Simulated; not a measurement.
**BP: response to strain**

Aim: deform BP (zz strain of -2 %) and compute stress, forces and field gradients with LAPW, PAW and all-electron datasets made for the crystal.

Program: an electronic-structure code. Level of theory: DFT LDA, scalar-relativistic. These are calculated values, not measurements.

## (1) Starting point

Symmetry: F-43m, No. 216, cubic system. The conventional cell has a = 4.538 Å, b = 4.538 Å, c = 4.538 Å, α = 90.00°, β = 90.00°, γ = 90.00°. B (site symmetry -43m) has 4 P at 1.97 Å as nearest neighbours. P (site symmetry -43m) is surrounded by 4 B at 1.97 Å.

As a file:

```cif
data_structure
_symmetry_space_group_name_H-M 'F-43m'
_symmetry_Int_Tables_number 216
_cell_length_a 4.5380
_cell_length_b 4.5380
_cell_length_c 4.5380
_cell_angle_alpha 90.000
_cell_angle_beta 90.000
_cell_angle_gamma 90.000
_cell_volume 93.45
loop_
_atom_site_label
_atom_site_type_symbol
_atom_site_symmetry_multiplicity
_atom_site_Wyckoff_symbol
_atom_site_fract_x
_atom_site_fract_y
_atom_site_fract_z
_atom_site_occupancy
B1 B 4 a 0.00000 0.00000 0.00000 1
P1 P 4 c 0.25000 0.25000 0.25000 1
```

The file gives the conventional cell by its symmetry; the runs use the cell typed in the input.

Atoms are numbered in the order of the input: B1, P2.

## (2) After the deformation

Space group F-43m before, I-4m2 after.

## (3) LAPW, all electrons

File input.yaml:

```yaml
crystal:
  lattice:
    - [0.0, 2.269, 2.22362]
    - [2.269, 0.0, 2.22362]
    - [2.269, 2.269, 0.0]
  atoms:
    - { symbol: B, position: [0.0, 0.0, 0.0] }
    - { symbol: P, position: [0.75, 0.75, 0.75] }
kpoints:
  mp_grid: { grid: [12, 12, 12] }
  band_path:
    path:
      - [0.0, 0.0, 0.0]
      - [0.0, 0.5, 0.5]
      - [0.25, 0.75, 0.5]
      - [0.0, 0.5, 0.0]
      - [0.0, 0.0, 0.0]
      - [0.5, 0.5, 0.0]
      - [0.3801541025, 0.6198458975, 0.0]
      - [-0.3801541025, 0.3801541025, 0.0]
      - [0.0, 0.0, 0.0]
    npoints: 5
scf:
  occupations: { method: fermi_dirac, width: 0.08 }
hamiltonian:
  xc: lda
  pseudopotentials: { kind: all_electron, lapw: { basis_error: 0.0005 } }
output:
  forces: true
  stress: true
  eigenvalues: true
```

Command:

```sh
$ dft run input.yaml --threads 1 --pin off --max-ram 3072MiB --backend cpu --events-out ev --progress --plain --runs-dir out
```

Output, cut to the lines that bear on the results:

```text
LAPW: plane waves up to 9.121 Å⁻¹, error target 5.0e-4 eV per atom; small_component_spin mean_spin; B in spheres of 0.902 Å, 5 of its electrons in bands, Dirac shells []; P in spheres of 1.050 Å, 13 of its electrons in bands, Dirac shells []
[...]
Pseudopotentials: kind: all_electron
Pseudopotential: B, LAPW, valence charge 5, Koelling and Harmon's equation, gaussian nucleus
Pseudopotential: P, LAPW, valence charge 13, Koelling and Harmon's equation, gaussian nucleus
Functional definition: SPW92
[...]
Crystal: 2 atoms, lattice volume = 22.896 Å³
Basis set: ecut = 316.9842841835576 eV, 299 PW (Γ), exchange–correlation at level 2
Bands: 13, of which v1, the nominal top of the filled ones, is band 9 counted from 1 (8 counted from 0)
Symmetry: 8 space group operations
Space group: I-4m2 (ITA 119), of the structure as read, at distance tolerance 2.8e-5 Å
k-points: 163 of 1728 (time reversal used)
[...]
SCF iter   1: F=—  HF=-9951.154514 eV  |F-HF|=—  |Δ(HF+E_count)|=         —  Δρ=9.14e-2  dr2=2.16e0  ethr=1.20e-2  ⟨swp⟩=2.0  Hψ=15780  notcnv=0
[...]
the basis was enlarged: its passes take 2.0 MiB over the memory plan, 1 of 1 planned eigensolver slots
[...]
SCF iter   6: F=-9950.317156 eV  HF=-9950.317156 eV  |F-HF|=5.73e-10  |Δ(HF+E_count)|=   3.83e-8  Δρ=9.35e-6  dr2=9.32e-9  ethr=1.31e-8  ⟨swp⟩=2.5  Hψ=5321  notcnv=0
[...]
NSCF: frozen V_eff on 41 k-points
SCF converged after 6 iterations
Free energy (F): -9950.317156 eV
[...]
E sigma→0 (E₀):  -9950.317148 eV
Entropy (-TS):   -0.000016 eV (-0.008 meV/atom)
Fermi energy:    10.830418 eV
[...]
--- Forces (eV/Å), atoms counted from 1 ---
  atom   1  B     -0.00000000    -0.00000000     0.00000000
  atom   2  P      0.00000000    -0.00000000     0.00000000
[...]
--- Stress (GPa, compression-positive) ---
       -3.765124      -0.000000       0.000000
       -0.000000      -3.765124       0.000000
        0.000000       0.000000       1.570507
  P = ⅓ Tr σ = -1.9866 GPa (-19.866 kbar)
--- Band table (eV; the first three rows and the last of 163) ---
  k-point 0: bands = ["-160.4062", "-157.0388", "-108.3812", "-108.3794", "-108.3794", "-5.2827", "10.2270", "10.2270", "10.4211", "13.6283", "13.7406", "13.7406", "17.9477"]
[...]
```

It took 12 s on 1 thread of Intel Xeon 6975P-C (Granite Rapids), shared host; peak memory 0.4 GiB.

Read from it: pressure -1.99 GPa; gap 0.86 eV, indirect from Γ to Γ–M.

## (4) Frozen-core PAW

File input.yaml:

```yaml
crystal:
  lattice:
    - [0.0, 2.269, 2.22362]
    - [2.269, 0.0, 2.22362]
    - [2.269, 2.269, 0.0]
  atoms:
    - { symbol: B, position: [0.0, 0.0, 0.0] }
    - { symbol: P, position: [0.75, 0.75, 0.75] }
kpoints:
  mp_grid: { grid: [12, 12, 12] }
scf:
  occupations: { method: fermi_dirac, width: 0.08 }
hamiltonian:
  xc: lda
  pseudopotentials: { kind: paw }
output:
  forces: true
  stress: true
  eigenvalues: true
  efg: { contact_densities: true }
```

Command:

```sh
$ dft run input.yaml --threads 1 --pin off --max-ram 3072MiB --backend cpu --events-out ev --progress --plain --runs-dir out
```

Output, cut to the lines that bear on the results:

```text
[...]
Pseudopotentials: kind: paw
Pseudopotential: B, paw, valence charge 3, recommended cutoff 420 eV (normal)
Pseudopotential: P, paw, valence charge 5, recommended cutoff 420 eV (normal)
[... 1 set-up line as earlier in the session ...]
[...]
Crystal: 2 atoms, lattice volume = 22.896 Å³
Basis set: ecut = 420 eV, 459 PW (Γ)
Bands: 8, of which v1, the nominal top of the filled ones, is band 4 counted from 1 (3 counted from 0)
[... 2 set-up lines as earlier in the session ...]
k-points: 163 of 1728 (time reversal used)
[...]
SCF iter   1: F=—  HF=-876.632262 eV  |F-HF|=—  |Δ(HF+E_count)|=         —  Δρ=5.37e-3  dr2=5.21e-3  ethr=1.77e-3  ⟨swp⟩=6.1  Hψ=12073  notcnv=0
[...]
SCF iter   6: F=-876.631170 eV  HF=-876.631170 eV  |F-HF|=2.09e-8  |Δ(HF+E_count)|=   1.64e-7  Δρ=1.05e-5  dr2=2.96e-8  ethr=1.25e-9  ⟨swp⟩=4.5  Hψ=7929  notcnv=0
[...]
Entropy (-TS):   -0.000016 eV (-0.008 meV/atom)
Fermi energy:    9.870206 eV
[...]
--- Forces (eV/Å), atoms counted from 1 ---
  atom   1  B     -0.00000000    -0.00000000     0.00000000
  atom   2  P      0.00000000     0.00000000    -0.00000000
[...]
--- Stress (GPa, compression-positive) ---
       -3.743590      -0.000000      -0.000000
        0.000000      -3.743590       0.000000
        0.000000       0.000000       1.589038
  P = ⅓ Tr σ = -1.9660 GPa (-19.660 kbar)
--- PAW observables at the nuclei: V_zz in 10²¹ V/m², potentials from the cell's mean, atoms counted from 1 ---
  atom   1  B  V_zz =    -0.022458   η = 0.0000   by run symmetry: allowed
            electrostatic potential = -326.531953 V   contact ρ = 475.356970 e/Å³
  atom   2  P  V_zz =    -0.091712   η = 0.0000   by run symmetry: allowed
            electrostatic potential = -1496.159029 V   contact ρ = 15875.565513 e/Å³
--- Band table (eV; the first three rows and the last of 163) ---
  k-point 0: bands = ["-6.2426", "9.2675", "9.2675", "9.4616", "12.6678", "12.7800", "12.7800", "16.9862"]
[...]
```

Run time: 2.1 s. Hardware: 1 thread of Intel Xeon 6975P-C (Granite Rapids), shared host; peak memory 0.39 GiB.

Read from it: pressure -1.97 GPa; gap on the k mesh 0.86 eV; Vzz B1 -0.02 (η = 0.00), P2 -0.09 (η = 0.00) (10²¹ V/m²).

## (5) All-electron PAW on datasets made for the crystal

Changes to input.yaml since step 4:

```diff
@@ -14,3 +14,3 @@
   xc: lda
-  pseudopotentials: { kind: paw }
+  pseudopotentials: { kind: all_electron, datasets: crystal }
 output:
```

Command:

```sh
$ dft run input.yaml --threads 1 --pin off --max-ram 3072MiB --backend cpu --events-out ev --progress --plain --runs-dir out
```

Output, cut to the lines that bear on the results:

```text
[...]
[... 1 set-up line as earlier in the session ...]
Pseudopotential: B, paw, valence charge 3, recommended cutoff 300 eV (normal), Koelling and Harmon's equation, gaussian nucleus
Pseudopotential: P, paw, valence charge 13, recommended cutoff 300 eV (normal), Koelling and Harmon's equation, gaussian nucleus
[... 1 set-up line as earlier in the session ...]
[...]
Crystal: 2 atoms, lattice volume = 22.896 Å³
Basis set: ecut = 300 eV, 275 PW (Γ)
Bands: 8, of which v1, the nominal top of the filled ones, is band 4 counted from 1 (3 counted from 0)
[... 2 set-up lines as earlier in the session ...]
k-points: 163 of 1728 (time reversal used)
[...]
SCF iter   1: F=—  HF=-9950.911979 eV  |F-HF|=—  |Δ(HF+E_count)|=         —  Δρ=9.69e-2  dr2=2.32e0  ethr=2.62e-2  ⟨swp⟩=2.1  Hψ=7763  notcnv=0
[...]
--- Forces (eV/Å), atoms counted from 1 ---
  atom   1  B     -0.00000000     0.00000000     0.00000000
  atom   2  P      0.00000000     0.00000000     0.00000000
[...]
--- Stress (GPa, compression-positive) ---
       -3.769462      -0.000000      -0.000000
        0.000000      -3.769462       0.000000
        0.000000       0.000000       1.566438
  P = ⅓ Tr σ = -1.9908 GPa (-19.908 kbar)
  It holds what live shells' own plane waves past their cutoff add
--- PAW observables at the nuclei: V_zz in 10²¹ V/m², potentials from the cell's mean, atoms counted from 1 ---
  atom   1  B  V_zz =    -0.019750   η = 0.0000   by run symmetry: allowed
            electrostatic potential = -324.541293 V   contact ρ = 475.387990 e/Å³
  atom   2  P  V_zz =    -0.090595   η = 0.0000   by run symmetry: allowed
            electrostatic potential = -1492.845479 V   contact ρ = 15888.259759 e/Å³
--- Band table (eV; the first three rows and the last of 163) ---
  k-point 0: bands = ["-5.2826", "10.2269", "10.2269", "10.4210", "13.6283", "13.7406"]
[...]
```

It took 6.1 s on 1 thread of Intel Xeon 6975P-C (Granite Rapids), shared host; peak memory 0.49 GiB.

Read from it: pressure -1.99 GPa; gap on the k mesh 0.86 eV; Vzz B1 -0.02 (η = 0.00), P2 -0.09 (η = 0.00) (10²¹ V/m²).

## (6) Side by side

Stress (GPa, compression positive):

```tsv
method	xx	yy	zz	yz	xz	xy
LAPW	-3.77	-3.77	1.57	0.00	0.00	0.00
PAW	-3.74	-3.74	1.59	0.00	0.00	0.00
crystal datasets	-3.77	-3.77	1.57	0.00	0.00	0.00
```

```
          method  pressure (GPa)  gap on the k mesh (eV)  Vzz B1 (10²¹ V/m²)  Vzz P2 (10²¹ V/m²)  SCF cycles, all passes
            LAPW           -1.99                    0.86                   –                   –                       6
             PAW           -1.97                    0.86               -0.02               -0.09                       6
crystal datasets           -1.99                    0.86               -0.02               -0.09                       7
```

## (7) What came out

| quantity | value |
| --- | --- |
| pressure | LAPW -1.99, PAW -1.97, crystal datasets -1.99 GPa |
| largest shear or deviatoric stress (LAPW) | 3.56 GPa |

**Reading.** The largest part of the stress beyond the pressure is 3.56 GPa in size, in the zz component; the atoms are carried along and not relaxed. No run of the undeformed cell stands beside it, so the pressure holds what the given cell had before the change. PAW: stress within 0.02 GPa of LAPW. Crystal datasets: stress within 0.01 GPa of LAPW.
